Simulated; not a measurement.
**C5N: a trial structure relaxed**

Where does this trial cell of C5N go when cell and atoms are let free?

Program: an electronic-structure code. Level of theory: DFT PBE, scalar-relativistic, plane waves, PAW. These are calculated values, not measurements.

## 1. The structure to begin with

The structure is orthorhombic, space group Cmmm (No. 65). Conventional cell: a = 3.696 Å, b = 10.848 Å, c = 3.690 Å, α = 90.00°, β = 90.00°, γ = 90.00°. C (site symmetry m2m) has 10 C at 2.56 to 2.64 Å and 2 N at 2.56 Å as nearest neighbours. C (site symmetry mmm) is surrounded by 8 C at 2.56 to 2.58 Å and 4 N at 2.61 Å. C (site symmetry m2m) is surrounded by 2 N at 2.58 Å and 10 C at 2.58 to 2.61 Å. N (site symmetry mmm) is surrounded by 12 C at 2.56 to 2.61 Å.

Coordinates:

```xyz
6
Lattice="1.8479 -5.4240 0.0000 1.8479 5.4240 0.0000 0.0000 0.0000 3.6905" Properties=species:S:1:pos:R:3 pbc="T T T"
C     1.8479    1.7728    0.0000
C     1.8479   -1.7728    0.0000
C     1.8479    0.0000    1.8452
C     1.8479   -3.6250    1.8452
C     1.8479    3.6250    1.8452
N     0.0000    0.0000    0.0000
```

A structure generator made this guess: species swapped into a database cell of HfPd5 (Cmmm, No. 65), with N on the Hf sites and C on the Pd sites. The dimensions are guesses.

## 2. Probe: one point on a coarse mesh

Input file input.yaml:

```yaml
crystal:
  lattice:
    - [1.84788566, -5.42401105, 0.0]
    - [1.84788566, 5.42401105, 0.0]
    - [0.0, 0.0, 3.6904915]
  atoms:
    - { symbol: C, position: [0.33658183, 0.66341817, 0.0] }
    - { symbol: C, position: [0.66341817, 0.33658183, 0.0] }
    - { symbol: C, position: [0.5, 0.5, 0.5] }
    - { symbol: C, position: [0.83416557, 0.16583443, 0.5] }
    - { symbol: C, position: [0.16583443, 0.83416557, 0.5] }
    - { symbol: "N", position: [0.0, 0.0, 0.0] }
basis:
  ecutwfc: 420
kpoints:
  mp_grid: { grid: [6, 6, 6] }
hamiltonian:
  xc: pbe
scf:
  occupations: { method: gaussian, width: 0.1 }
  lower_state_search: "off"
output:
  forces: true
  stress: true
  eigenvalues: true
```

Launch:

```console
$ dft run input.yaml --threads 1 --pin off --max-ram 2560MiB --backend cpu --events-out ev --progress --plain --runs-dir out
```

Log, shortened:

```text
Warning: RAYON_NUM_THREADS=1 ignored (pool sized by the plan → 1); use --threads N
[...]
Pseudopotentials: kind: paw
Pseudopotential: C, paw, valence charge 4, recommended cutoff 420 eV (normal), C.paw
Pseudopotential: N, paw, valence charge 5, recommended cutoff 420 eV (normal), N.paw
Functional definition: PBE
[...]
Crystal: 6 atoms, lattice volume = 73.979 Å³
Basis set: ecut = 420 eV, 1445 PW (Γ), exchange–correlation on 80×80×50 points (8 copies of the dense FFT grid, shifted against one another)
Bands: 19, of which v1, the nominal top of the filled ones, is band 13 counted from 1 (12 counted from 0)
Symmetry: 8 space group operations
Space group: Cmmm (ITA 65), of the structure as read, at distance tolerance 4.2e-5 Å
[...]
  atom   1  C      0.00000000    -0.16039240     0.00000000
  atom   2  C      0.00000000     0.16039240     0.00000000
  atom   3  C      0.00000000     0.00000000     0.00000000
  atom   4  C      0.00000000     0.08619398     0.00000000
  atom   5  C      0.00000000    -0.08619398     0.00000000
  atom   6  N     -0.00000000     0.00000000     0.00000000
[...]
--- Stress (GPa, compression-positive) ---
      -28.719787       0.000000       0.000000
        0.000000     -29.803441       0.000000
        0.000000       0.000000     -28.963863
  P = ⅓ Tr σ = -29.1624 GPa (-291.624 kbar)
--- Band table (eV; the first three rows and the last of 52) ---
  k-point 0: bands = ["-10.7283", "-7.6360", "-6.0678", "-4.5602", "-3.1120", "-2.9726", "-0.2106", "0.5334", "0.8914", "2.7075", "2.9059", "3.0253", "3.2666", "3.7204", "4.1292", "4.4478", "4.8724", "4.9392", "5.3015"]
[...]
```

Run time: 2.3 s. Hardware: 1 thread of Intel Xeon Platinum 8488C (Sapphire Rapids), shared host; peak memory 0.41 GiB.

Read-out: pressure -29.2 GPa, largest force 0.16 eV/Å, gap on this mesh none (metal). A cheap, loose relaxation comes first.

## 3. Spin check on a coarse mesh

Input file input.yaml:

```yaml
crystal:
  lattice:
    - [1.84788566, -5.42401105, 0.0]
    - [1.84788566, 5.42401105, 0.0]
    - [0.0, 0.0, 3.6904915]
  atoms:
    - { symbol: C, position: [0.33658183, 0.66341817, 0.0], spin: 1.0 }
    - { symbol: C, position: [0.66341817, 0.33658183, 0.0], spin: 1.0 }
    - { symbol: C, position: [0.5, 0.5, 0.5], spin: 1.0 }
    - { symbol: C, position: [0.83416557, 0.16583443, 0.5], spin: 1.0 }
    - { symbol: C, position: [0.16583443, 0.83416557, 0.5], spin: 1.0 }
    - { symbol: "N", position: [0.0, 0.0, 0.0], spin: 1.0 }
basis:
  ecutwfc: 420
kpoints:
  mp_grid: { grid: [6, 6, 6] }
hamiltonian:
  xc: pbe
scf:
  occupations: { method: gaussian, width: 0.1 }
  lower_state_search: "off"
output:
  forces: true
  stress: true
  eigenvalues: true
  populations: true
magnetization:
  spin_polarized: true
```

Launch:

```console
$ dft run input.yaml --threads 1 --pin off --max-ram 2560MiB --backend cpu --events-out ev --progress --plain --runs-dir out
```

Log, shortened:

```text
[...]
SCF converged after 26 iterations
Magnetization: -0.0000 μB (12.5000 up, 12.5000 down)
Absolute magnetization: 0.0000 μB (∫|ρ↑−ρ↓|, with the PAW one-centre terms)
Spin contamination: 0.0000 ħ² per cell (⟨S²⟩ above its minimum at these occupations)
[...]
        0.000000       0.000000     -28.963923
  P = ⅓ Tr σ = -29.1624 GPa (-291.624 kbar)
--- Band table (eV; the first three rows and the last of 104) ---
[... band rows left out ...]
[...]
--- Löwdin populations: 6 sites ---
  site symbol       q [e]    m [muB]
     0      C      3.9730    -0.0000
     1      C      3.9730    -0.0000
     2      C      3.9361    -0.0000
     3      C      3.9633     0.0000
     4      C      3.9633     0.0000
     5      N      5.1375     0.0000
  spilling = 0.002150 (of n_electrons = 25.000000)
```

It took 16 s on 1 thread of Intel Xeon Platinum 8488C (Sapphire Rapids), shared host; peak memory 0.47 GiB.

Per atom:

```
atom  Löwdin electrons
  C1              3.97
  C2              3.97
  C3              3.94
  C4              3.96
  C5              3.96
  N6              5.14
```

The same cell is solved with trial moments on C and N. The largest site moment that stays is 0.00 μB and the cell's total 0.00 μB. The workflow keeps spin only above 0.25 μB on a site, so the next run goes without spin.

[end of part 1 of 3]
